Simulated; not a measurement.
# Rb2MgF4: normal modes, part 2 of 3

The task, for Rb2MgF4: relax the cell and compute the harmonic modes.

DFT PBE, scalar-relativistic, plane waves, PAW.

### Step 3. Relaxing cell and atoms

input.yaml reads:

```yaml
crystal:
  lattice:
    - [-2.0223625089, 2.0223625089, 6.8858340777]
    - [2.0223625089, -2.0223625089, 6.8858340777]
    - [2.0223625089, 2.0223625089, -6.8858340777]
  atoms:
    - { symbol: Rb, position: [0.6491713, 0.6491713, 0.0] }
    - { symbol: Rb, position: [0.3508287, 0.3508287, 0.0] }
    - { symbol: Mg, position: [0.0, 0.0, 0.0] }
    - { symbol: F, position: [0.0, 0.5, 0.5] }
    - { symbol: F, position: [0.5, 0.0, 0.5] }
    - { symbol: F, position: [0.85498308, 0.85498308, 0.0] }
    - { symbol: F, position: [0.14501692, 0.14501692, 0.0] }
basis:
  ecutwfc: 420
kpoints:
  mp_grid: { grid: [8, 8, 8] }
hamiltonian:
  xc: pbe
scf:
  occupations: { method: gaussian, width: 0.02 }
output:
  forces: true
  stress: true
  eigenvalues: true
  write_density: true
  write_potential: true
  elf: true
  volumetric_format: npy
relax:
  adjacent_minimum: "off"
  f_tol: 0.005
  max_steps: 80
  cell: { stress_tol: 0.05 }
```

Command:

```
$ dft run input.yaml --threads 2 --pin off --max-ram 5120MiB --backend cpu --events-out ev --progress --plain --runs-dir out
```

The program printed:

```text
Warning: RAYON_NUM_THREADS=2 ignored (pool sized by the plan → 2); use --threads N
basis.fft_grid_basis auto: the FFT boxes are laid along the combinations [[1, -1, 0], [0, 1, 0], [1, 0, 1]] of the cell's own vectors, 5.720, 7.456 and 4.045 Å long. The dense box has 40×50×30 points. Along the cell's own vectors, as sized, it would have 50×50×50, 2.08 times as many. Of the 16 symmetry operations that the crystal satisfies within crystal.symmetry.tolerance (time reversal apart; of a slab, those that keep its plane) the dense box along the cell's own vectors carries 16, and the one as laid loses 14 of those. basis.fft_grid_basis: typed keeps the cell's own vectors: state it where this run's energies or levels are differenced outside the engine with another run's, or held beside a run that keeps those vectors. Those combinations have planes normal to reciprocal vector 3, as the cell's own vectors have. Each planar average written beside output.write_density, output.write_potential has a row for each plane of the box: 30. The volumetric files lie along those combinations, not along the cell's own vectors: a cube or XSF file states them, and fields.json those of NumPy files.
Engine: dft, aarch64-unknown-linux-gnu
Pseudopotentials: kind: paw
Pseudopotential: Rb, paw, valence charge 9, recommended cutoff 420 eV (normal), Rb.paw
Pseudopotential: Mg, paw, valence charge 10, recommended cutoff 420 eV (normal), Mg.paw
Pseudopotential: F, paw, valence charge 7, recommended cutoff 420 eV (normal), F.paw
Functional definition: PBE
  parameter kappa = 0.804
  parameter beta = 0.06672455060314922
  exchange = pbe_x(kappa = kappa, mu = beta*pi^2/3)
  correlation = pbe_c(beta = beta)
Crystal: 7 atoms, lattice volume = 112.651 Å³
Basis set: ecut = 420 eV, 2219 PW (Γ), FFT grids on a1−a2, a2, a1+a3, exchange–correlation on 80×100×60 points (8 copies of the dense FFT grid, shifted against one another)
Bands: 35, of which v1, the nominal top of the filled ones, is band 28 counted from 1 (27 counted from 0)
Symmetry: 16 space group operations
Space group: I4/mmm (ITA 139), of the structure as read, at distance tolerance 4.8e-5 Å
k-points: 59 of 512
Non-local potential: Rb, projectors of the file, l = 0: 3, l = 1: 2, l = 2: 2
Non-local potential: Mg, projectors of the file, l = 0: 3, l = 1: 2, l = 2: 1
Non-local potential: F, projectors of the file, l = 0: 2, l = 1: 2, l = 2: 1
PAW form: soft (Blöchl's): semilocal exchange-correlation on the pseudo side does not see the compensation charge
PAW one-centre angular grid: Rb, 110 points (default); XC on 64 Gauss nodes
PAW one-centre angular grid: Mg, 110 points (default); XC on 64 Gauss nodes
PAW one-centre angular grid: F, 110 points (default); XC on 64 Gauss nodes
Initial density: superposition of atomic densities (neutral atoms: chi_scale 0, normalization atom), corrected by the library's trained network
Initial wavefunctions: pseudopotential atomic-orbital guess
Functional: x = pbe(κ = 0.804, μ = 0.2195149727645171), c = pbe(β = 0.06672455060314922)
SCF iter   1: F=—  HF=-11702.408780 eV  |F-HF|=—  |Δ(HF+E_count)|=         —  Δρ=8.58e-4  dr2=7.32e-4  ethr=1.77e-3  ⟨swp⟩=8.0  Hψ=10240  notcnv=0  defer=3
preconditioner: auto → Resta (q_TF=auto, 2.428 Å⁻¹)  ε∞=2.9  [insulator: Δε(μ)=6.556 eV  Ē_g=17.627 eV  σ=0.020 eV  W_gap=1.00  n_scr=32 (ndim 8)  ℏωp=24.2 eV  f_vac=0.089  D(μ)=0.00/eV (n_scr^D=0)  ε∞_Penn≈2.9]
SCF iter   2: F=—  HF=-11702.409218 eV  |F-HF|=—  |Δ(HF+E_count)|=   4.38e-4  Δρ=5.48e-4  dr2=1.75e-4  ethr=1.31e-6  ⟨swp⟩=2.9  Hψ=4996  notcnv=0  defer=122
SCF iter   3: F=—  HF=-11702.409360 eV  |F-HF|=—  |Δ(HF+E_count)|=   1.43e-4  Δρ=1.91e-4  dr2=3.40e-5  ethr=3.12e-7  ⟨swp⟩=2.0  Hψ=3232  notcnv=0  defer=122
SCF iter   4: F=—  HF=-11702.409162 eV  |F-HF|=—  |Δ(HF+E_count)|=   1.98e-4  Δρ=5.83e-5  dr2=4.47e-6  ethr=6.08e-8  ⟨swp⟩=2.0  Hψ=3705  notcnv=0  defer=122
SCF iter   5: F=—  HF=-11702.409169 eV  |F-HF|=—  |Δ(HF+E_count)|=   7.01e-6  Δρ=2.38e-5  dr2=6.75e-7  ethr=7.98e-9  ⟨swp⟩=2.0  Hψ=2978  notcnv=0  defer=122
SCF iter   6: F=—  HF=-11702.409170 eV  |F-HF|=—  |Δ(HF+E_count)|=   1.08e-6  Δρ=1.37e-5  dr2=1.11e-7  ethr=1.21e-9  ⟨swp⟩=2.0  Hψ=3528  notcnv=0  defer=122
SCF iter   7: F=-11702.409170 eV  HF=-11702.409170 eV  |F-HF|=1.55e-8  |Δ(HF+E_count)|=   3.49e-9  Δρ=2.70e-6  dr2=6.16e-9  ethr=1.79e-10  ⟨swp⟩=13.2  Hψ=15300  notcnv=0
SCF 1 converged in 7 iterations: F = -11702.409170 eV  dr2 = 6.16e-9
relax step   1: F+E_penalty+E_count = -11702.40917033 eV  Δ(F+E_penalty+E_count) = +0.000e0 eV  max|allowed force component| = 1.561e-1 eV/Å  Δτ_max = 0.0000 Å  P = +3.080 GPa  Ω = 112.651 Å³  (7 SCF iters, dr2 threshold 1.00e-7 eV, accepted)
Crystal: 7 atoms, lattice volume = 118.865 Å³
Basis set: ecut = 420 eV, 2283 PW (Γ), FFT grids on a1−a2, a2, a1+a3, exchange–correlation on 80×100×60 points (8 copies of the dense FFT grid, shifted against one another)
Initial density: handed on by an earlier stage of this run
Initial wavefunctions: those handed on with the density
iter 1 solved again at ethr=8.89e-5 eV; its pass at ethr=3.10e-3 eV (dr2=4.98e-2 eV) is discarded
SCF iter   1: F=—  HF=-11702.438356 eV  |F-HF|=—  |Δ(HF+E_count)|=         —  Δρ=7.09e-3  dr2=5.07e-2  ethr=8.89e-5  ⟨swp⟩=2.4  Hψ=11814  notcnv=0
preconditioner: auto → Resta (q_TF=auto, 2.407 Å⁻¹)  ε∞=2.9  [insulator: Δε(μ)=6.102 eV  Ē_g=17.312 eV  σ=0.020 eV  W_gap=1.00  n_scr=32 (ndim 8)  ℏωp=23.6 eV  f_vac=0.101  D(μ)=0.00/eV (n_scr^D=0)  ε∞_Penn≈2.9]
SCF iter   2: F=—  HF=-11702.423536 eV  |F-HF|=—  |Δ(HF+E_count)|=   1.48e-2  Δρ=3.56e-3  dr2=8.80e-3  ethr=8.89e-5  ⟨swp⟩=3.0  Hψ=3850  notcnv=0
SCF iter   3: F=—  HF=-11702.421208 eV  |F-HF|=—  |Δ(HF+E_count)|=   2.33e-3  Δρ=1.18e-3  dr2=1.22e-3  ethr=1.57e-5  ⟨swp⟩=2.9  Hψ=3911  notcnv=0
SCF iter   4: F=—  HF=-11702.420975 eV  |F-HF|=—  |Δ(HF+E_count)|=   2.33e-4  Δρ=4.01e-4  dr2=1.19e-4  ethr=2.18e-6  ⟨swp⟩=2.0  Hψ=3265  notcnv=0
SCF iter   5: F=—  HF=-11702.420629 eV  |F-HF|=—  |Δ(HF+E_count)|=   3.46e-4  Δρ=1.18e-4  dr2=1.11e-5  ethr=2.13e-7  ⟨swp⟩=2.0  Hψ=3288  notcnv=0
SCF iter   6: F=—  HF=-11702.420631 eV  |F-HF|=—  |Δ(HF+E_count)|=   1.36e-6  Δρ=5.46e-5  dr2=2.01e-6  ethr=1.98e-8  ⟨swp⟩=2.0  Hψ=3366  notcnv=0
SCF iter   7: F=-11702.420631 eV  HF=-11702.420631 eV  |F-HF|=5.84e-8  |Δ(HF+E_count)|=   2.01e-7  Δρ=9.53e-6  dr2=7.42e-8  ethr=1.25e-9  ⟨swp⟩=11.1  Hψ=16546  notcnv=0
SCF 2 converged in 7 iterations: F = -11702.420631 eV  dr2 = 7.42e-8
relax step   2: F+E_penalty+E_count = -11702.42063088 eV  Δ(F+E_penalty+E_count) = -1.146e-2 eV  max|allowed force component| = 2.886e-1 eV/Å  Δτ_max = 0.0550 Å  P = +0.179 GPa  Ω = 118.865 Å³  energy of the carried Pulay correction = -1.481e-2 eV  (7 SCF iters, dr2 threshold 7.00e-7 eV, accepted)
Crystal: 7 atoms, lattice volume = 118.846 Å³
Basis set: ecut = 420 eV, 2299 PW (Γ), FFT grids on a1−a2, a2, a1+a3, exchange–correlation on 80×100×60 points (8 copies of the dense FFT grid, shifted against one another)
iter 1 solved again at ethr=1.56e-4 eV; its pass at ethr=3.10e-3 eV (dr2=8.76e-2 eV) is discarded
SCF iter   1: F=—  HF=-11702.479233 eV  |F-HF|=—  |Δ(HF+E_count)|=         —  Δρ=6.66e-3  dr2=9.16e-2  ethr=1.56e-4  ⟨swp⟩=2.1  Hψ=10504  notcnv=0
preconditioner: auto → Resta (q_TF=auto, 2.407 Å⁻¹)  ε∞=2.8  [insulator: Δε(μ)=6.273 eV  Ē_g=17.434 eV  σ=0.020 eV  W_gap=1.00  n_scr=32 (ndim 8)  ℏωp=23.6 eV  f_vac=0.104  D(μ)=0.00/eV (n_scr^D=0)  ε∞_Penn≈2.8]
SCF iter   2: F=—  HF=-11702.452074 eV  |F-HF|=—  |Δ(HF+E_count)|=   2.72e-2  Δρ=2.74e-3  dr2=1.46e-2  ethr=1.56e-4  ⟨swp⟩=3.1  Hψ=3965  notcnv=0  defer=1
SCF iter   3: F=—  HF=-11702.447317 eV  |F-HF|=—  |Δ(HF+E_count)|=   4.76e-3  Δρ=9.57e-4  dr2=8.32e-4  ethr=2.61e-5  ⟨swp⟩=3.2  Hψ=3956  notcnv=0  defer=2
SCF iter   4: F=—  HF=-11702.447130 eV  |F-HF|=—  |Δ(HF+E_count)|=   1.88e-4  Δρ=4.39e-4  dr2=1.69e-4  ethr=1.49e-6  ⟨swp⟩=2.0  Hψ=3441  notcnv=0  defer=1
SCF iter   5: F=—  HF=-11702.446708 eV  |F-HF|=—  |Δ(HF+E_count)|=   4.21e-4  Δρ=9.96e-5  dr2=1.38e-5  ethr=3.02e-7  ⟨swp⟩=2.0  Hψ=3270  notcnv=0  defer=1
SCF iter   6: F=—  HF=-11702.446709 eV  |F-HF|=—  |Δ(HF+E_count)|=   9.55e-7  Δρ=2.85e-5  dr2=7.06e-7  ethr=2.46e-8  ⟨swp⟩=2.2  Hψ=3117  notcnv=0  defer=1
SCF iter   7: F=-11702.446709 eV  HF=-11702.446709 eV  |F-HF|=3.94e-9  |Δ(HF+E_count)|=   1.40e-7  Δρ=1.20e-5  dr2=9.59e-8  ethr=1.25e-9  ⟨swp⟩=11.4  Hψ=16825  notcnv=0
SCF 3 converged in 7 iterations: F = -11702.446709 eV  dr2 = 9.59e-8
relax step   3: F+E_penalty+E_count = -11702.44670935 eV  Δ(F+E_penalty+E_count) = -2.608e-2 eV  max|allowed force component| = 5.302e-2 eV/Å  Δτ_max = 0.0584 Å  P = +0.110 GPa  Ω = 118.846 Å³  energy of the carried Pulay correction = -1.477e-2 eV  (7 SCF iters, dr2 threshold 7.00e-7 eV, accepted)
[... from here on, the SCF cycles and remarks between the steps are left out ...]
relax step   4: F+E_penalty+E_count = -11702.44888528 eV  Δ(F+E_penalty+E_count) = -2.176e-3 eV  max|allowed force component| = 2.146e-2 eV/Å  Δτ_max = 0.0099 Å  P = +0.084 GPa  Ω = 118.653 Å³  energy of the carried Pulay correction = -1.432e-2 eV  (6 SCF iters, dr2 threshold 1.76e-7 eV, accepted)
relax step   5: F+E_penalty+E_count = -11702.44919515 eV  Δ(F+E_penalty+E_count) = -3.099e-4 eV  max|allowed force component| = 4.520e-3 eV/Å  Δτ_max = 0.0057 Å  P = -0.034 GPa  Ω = 118.744 Å³  energy of the carried Pulay correction = -1.453e-2 eV  (5 SCF iters, dr2 threshold 7.03e-8 eV, accepted)
relax step   6: F+E_penalty+E_count = -11702.44947449 eV  Δ(F+E_penalty+E_count) = -2.793e-4 eV  max|allowed force component| = 2.297e-3 eV/Å  Δτ_max = 0.0005 Å  P = +0.020 GPa  Ω = 118.630 Å³  energy of the carried Pulay correction = -1.427e-2 eV  (5 SCF iters, dr2 threshold 1.16e-8 eV, accepted)
relax step   7: F+E_penalty+E_count = -11702.46999421 eV  Δ(F+E_penalty+E_count) = -2.052e-2 eV  max|allowed force component| = 2.454e-3 eV/Å  Δτ_max = 0.0000 Å  P = +0.372 GPa  Ω = 118.630 Å³  stress off target by 3.82e-1 GPa  SCF on the basis re-selected at this cell (its energy is not comparable with the rows above)  (6 SCF iters)
relax step   8: F+E_penalty+E_count = -11702.46895838 eV  Δ(F+E_penalty+E_count) = +1.036e-3 eV  max|allowed force component| = 2.495e-3 eV/Å  Δτ_max = 0.0042 Å  P = +0.043 GPa  Ω = 119.555 Å³  energy of the carried Pulay correction = -2.227e-3 eV  (5 SCF iters, dr2 threshold 3.64e-7 eV, accepted)
relax step   9: F+E_penalty+E_count = -11702.47119331 eV  Δ(F+E_penalty+E_count) = -2.235e-3 eV  max|allowed force component| = 2.438e-3 eV/Å  Δτ_max = 0.0000 Å  P = +0.059 GPa  Ω = 119.555 Å³  stress off target by 6.36e-2 GPa  SCF on the basis re-selected at this cell (its energy is not comparable with the rows above)  (7 SCF iters)
relax step  10: F+E_penalty+E_count = -11702.47080666 eV  Δ(F+E_penalty+E_count) = +3.867e-4 eV  max|allowed force component| = 2.404e-4 eV/Å  Δτ_max = 0.0013 Å  P = +0.004 GPa  Ω = 119.737 Å³  energy of the carried Pulay correction = -4.264e-4 eV  (6 SCF iters, dr2 threshold 1.01e-8 eV, accepted)
iter 1 solved again at ethr=1.32e-7 eV; its pass at ethr=3.10e-3 eV (dr2=7.39e-5 eV) is discarded
SCF iter   1: F=—  HF=-11702.471297 eV  |F-HF|=—  |Δ(HF+E_count)|=         —  Δρ=2.26e-5  dr2=7.28e-8  ethr=1.32e-7  ⟨swp⟩=3.4  Hψ=16572  notcnv=0
preconditioner: auto → Resta (q_TF=auto, 2.404 Å⁻¹)  ε∞=2.8  [insulator: Δε(μ)=6.214 eV  Ē_g=17.339 eV  σ=0.020 eV  W_gap=1.00  n_scr=32 (ndim 8)  ℏωp=23.5 eV  f_vac=0.104  D(μ)=0.00/eV (n_scr^D=0)  ε∞_Penn≈2.8]
SCF iter   2: F=—  HF=-11702.471350 eV  |F-HF|=—  |Δ(HF+E_count)|=   5.32e-5  Δρ=1.06e-5  dr2=2.68e-8  ethr=1.30e-10  ⟨swp⟩=3.0  Hψ=5125  notcnv=0
SCF iter   3: F=—  HF=-11702.471351 eV  |F-HF|=—  |Δ(HF+E_count)|=   1.41e-6  Δρ=5.59e-6  dr2=3.78e-9  ethr=4.78e-11  ⟨swp⟩=2.0  Hψ=2773  notcnv=0
SCF iter   4: F=—  HF=-11702.471352 eV  |F-HF|=—  |Δ(HF+E_count)|=   5.07e-7  Δρ=1.37e-6  dr2=6.31e-10  ethr=6.74e-12  ⟨swp⟩=2.0  Hψ=3717  notcnv=0
SCF iter   5: F=-11702.471352 eV  HF=-11702.471352 eV  |F-HF|=1.07e-10  |Δ(HF+E_count)|=   2.21e-8  Δρ=2.73e-7  dr2=3.23e-11  ethr=1.00e-12  ⟨swp⟩=5.1  Hψ=11924  notcnv=0
SCF 11 converged in 5 iterations: F = -11702.471352 eV  dr2 = 3.23e-11
relax step  11: F+E_penalty+E_count = -11702.47135179 eV  Δ(F+E_penalty+E_count) = -5.451e-4 eV  max|allowed force component| = 2.377e-4 eV/Å  Δτ_max = 0.0000 Å  P = +0.006 GPa  Ω = 119.737 Å³  stress off target by 6.12e-3 GPa  SCF on the basis re-selected at this cell (its energy is not comparable with the rows above)  (5 SCF iters)
basis re-selected at this cell: Δ(F+E_penalty+E_count) = -5.451e-4 eV, ΔP = +0.003 GPa vs the last step (what re-selecting the basis moved, of the pressure what is left beyond the Pulay correction that the steps carried, after the strain that the cell walked since its last selection, with what the two solves' SCF thresholds leave and, on support functions, any second-order correction that the steps lacked; it is no measure of the basis error at this ecutwfc). This SCF's stress stands 6.12e-3 GPa from its target on what of the cell is left free (relax.cell.stress_tol is 5.00e-2 GPa) and its largest allowed force component is 2.38e-4 eV/Å (relax.f_tol is 5.00e-3 eV/Å): within both
SCF converged after 5 iterations
Free energy (F): -11702.471352 eV
Harris-Foulkes:  -11702.471352 eV  (|F-HF|=1.07e-10)
Internal energy: -11702.471352 eV  (E = F + TS)
E sigma→0 (E₀):  -11702.471352 eV
Fermi energy:    5.317299 eV
--- Per-component energies (eV) ---
  E_band       = -596.450603
  E_kinetic    = 1293.697609
  E_local      = -5687.281595  (includes V_loc(G=0)·N_el)
  E_nonlocal   = 734.725346
  E_hartree    = 2077.683039
  E_xc         = -614.367624
  E_vxc        = -726.775752  (∫ρ·V_xc dr)
  E_paw        = -6330.498373  (= ΣΔE_a)
  E_vpaw       = -366.190654  (= ΣTr[D̂ρ^β])
  E_aug_tail   = 0.008329  (compensation charges beyond the density's cutoff)
  E_ewald      = -3176.438084
  E_smearing   = -0.000000  (= −TS)
  E_closure    = 0.000000  (closes the sum)
  Σ components = -11702.471352   (vs F -11702.471352, Δ=0.00e0)
--- Forces (eV/Å), atoms counted from 1 ---
  atom   1  Rb     0.00000000    -0.00000000    -0.00003863
  atom   2  Rb     0.00000000     0.00000000     0.00003863
  atom   3  Mg     0.00000000    -0.00000000     0.00000000
  atom   4  F      0.00000000     0.00000000    -0.00000000
  atom   5  F      0.00000000     0.00000000    -0.00000000
  atom   6  F      0.00000000    -0.00000000     0.00023768
  atom   7  F      0.00000000    -0.00000000    -0.00023768
  max |Σ_I F_I| component: 7.32e-19 eV/Å
--- Stress (GPa, compression-positive) ---
        0.006091       0.000000      -0.000000
        0.000000       0.006091      -0.000000
        0.000000       0.000000       0.006115
  P = ⅓ Tr σ = 0.0061 GPa (0.061 kbar)
--- Band table (eV; the first three rows and the last of 59) ---
  k-point 0: bands = ["-68.8930", "-35.6620", "-35.6620", "-35.6351", "-20.6514", "-20.5608", "-17.5824", "-17.2031", "-16.7866", "-16.7572", "-4.9351", "-4.6811", "-4.6811", "-4.6003", "-4.6003", "-4.5751", "0.0842", "0.0842", "0.5795", "1.1565", "1.4394", "1.6359", "1.6359", "1.9053", "1.9053", "1.9331", "2.0632", "2.0632", "8.4245", "10.8883", "11.6763", "11.9328", "11.9499", "13.0139", "13.0139"]
  k-point 1: bands = ["-68.8930", "-35.6626", "-35.6626", "-35.6351", "-20.6339", "-20.5551", "-17.5527", "-17.2244", "-16.7941", "-16.7695", "-4.9477", "-4.7456", "-4.6884", "-4.6273", "-4.5738", "-4.5378", "-0.1172", "0.2355", "0.5799", "1.2473", "1.3622", "1.4527", "1.6315", "1.6719", "1.8673", "1.9789", "2.0442", "2.0711", "8.9341", "11.0292", "12.0449", "12.1094", "12.2988", "13.0945", "13.2521"]
  k-point 2: bands = ["-68.8930", "-35.6640", "-35.6640", "-35.6350", "-20.5941", "-20.5439", "-17.4756", "-17.2753", "-16.8033", "-16.7952", "-4.9629", "-4.8973", "-4.7297", "-4.6945", "-4.6254", "-4.5192", "-0.4965", "0.6076", "0.6435", "1.0111", "1.2473", "1.3931", "1.4644", "1.7266", "1.7892", "1.9985", "2.0838", "2.0882", "10.0616", "11.1700", "11.7986", "12.7944", "13.1364", "13.5314", "13.6651"]
  k-point 58: bands = ["-68.8930", "-35.6620", "-35.6620", "-35.6351", "-20.6207", "-20.5918", "-17.5913", "-17.2031", "-16.7687", "-16.7642", "-4.9448", "-4.7364", "-4.7364", "-4.5797", "-4.5414", "-4.5414", "0.0919", "0.0919", "0.8059", "1.0972", "1.4420", "1.6144", "1.6144", "1.6981", "1.8808", "1.8808", "2.0869", "2.0869", "9.3574", "10.2026", "10.5309", "11.9813", "12.5078", "13.2189", "13.2189"]
--- Relaxed structure (8 steps of the walk, 8 accepted, 3 SCFs on fresh bases) ---
  F+E_penalty+E_count = -11702.47135179 eV   max|allowed force component| = 2.377e-4 eV/Å   (the final SCF, on the basis selected at the relaxed cell)
  cell:  # Å, volume = 119.7370 Å³
    - [-2.06565980638202, 2.06565980638202, 7.015371618402707]
    - [2.06565980638202, -2.06565980638202, 7.015371618402707]
    - [2.06565980638202, 2.06565980638202, -7.015371618402707]
  atoms:
    - { symbol: Rb, position: [0.6479333339504976, 0.6479333339504976, 4.4883414503625645e-34] }
    - { symbol: Rb, position: [0.35206666604950265, 0.35206666604950265, 5.469540885977513e-34] }
    - { symbol: Mg, position: [1.8894480934358763e-19, 1.8894480934358727e-19, -2.1714100172068416e-34] }
    - { symbol: F, position: [1.8894480934358756e-19, 0.5, 0.5] }
    - { symbol: F, position: [0.5, 1.889448093435867e-19, 0.5] }
    - { symbol: F, position: [0.8557822913255554, 0.8557822913255554, 1.2300218549776988e-34] }
    - { symbol: F, position: [0.1442177086744447, 0.1442177086744447, 1.9202828209562003e-34] }
```

Run time: 99 s. Hardware: 2 threads of Arm Neoverse V2, shared host; peak memory 0.5 GiB.

The steps of the relaxation:

```csv
step,E - E(step 1) (eV/cell),largest force component (eV/Å),pressure (GPa),volume (Å³)
1,0.0000,0.1561,3.08,112.65
2,-0.0115,0.2886,0.18,118.87
3,-0.0375,0.0530,0.11,118.85
4,-0.0397,0.0215,0.08,118.65
5,-0.0400,0.0045,-0.03,118.74
6,-0.0403,0.0023,0.02,118.63
7,-0.0608,0.0025,0.37,118.63
8,-0.0598,0.0025,0.04,119.56
9,-0.0620,0.0024,0.06,119.56
10,-0.0616,0.0002,0.00,119.74
11,-0.0622,0.0002,0.01,119.74
```

Step 1 is the start. Steps 7, 9, 11 each repeat the geometry before them on a plane-wave basis chosen anew, so the energy can jump there without any move.

Lengths and angles in the start's conventional setting:

|  | before | after | change |
| --- | --- | --- | --- |
| a (Å) | 4.045 | 4.131 | +2.1 % |
| b (Å) | 4.045 | 4.131 | +2.1 % |
| c (Å) | 13.772 | 14.031 | +1.9 % |
| volume (Å³/atom) | 16.09 | 17.11 | +6.3 % |
| shortest distance (Å) | 1.997 | 2.023 | +1.3 % |
| space group (0.01 Å) | I4/mmm | I4/mmm | same |

The run keeps the 16 symmetry operations of the start, so it could not have lowered the symmetry.

The maps below are laid out on this run's own conventional cell (a, b, c = 4.131, 4.131, 14.031 Å).

Density in a lattice plane of the grid's cell (edges 4.13 and 14.03 Å, at 0.000 of the third edge), which holds Rb and Mg and F.

Ten even steps from '0' (0.00 e/Å³) to '9' (31.44 e/Å³):
```
00000000
00000000
41000001
00000000
00000000
00000000
00000000
00000000
00000000
00014100
00000000
00000000
00000000
00000000
00000000
00000000
41000001
00000000
00000000
91014101
```
Columns run along the first of these edges and rows up along the second, over one cell in 8 and 20 even steps from the bottom left corner. Atoms in the plane (fractional): Rb at (0.00, 0.65), Rb at (0.00, 0.35), Mg at (0.00, 0.00), F at (0.50, 0.00), F at (0.50, 0.50), F at (0.00, 0.86), F at (0.00, 0.14).

ELF in the same plane.

Ten even steps from '0' (0.00) to '9' (0.87):
```
10179710
98100018
59500059
86200026
00000000
99700079
08910198
99400049
31079701
00594950
31079701
99400049
08910198
99700079
00000000
86200026
59500059
98100018
10179710
24294924
```
Columns run along the first of these edges and rows up along the second, over one cell in 8 and 20 even steps from the bottom left corner. Atoms in the plane (fractional): Rb at (0.00, 0.65), Rb at (0.00, 0.35), Mg at (0.00, 0.00), F at (0.50, 0.00), F at (0.50, 0.50), F at (0.00, 0.86), F at (0.00, 0.14).

Both are smooth fields of the valence electrons: close to the nuclei they are not physical.

Maxima of ELF outside the ion cores: 0.82 in the shell around F, 0.7 Å from F.

(Continued in part 3 of 3.)
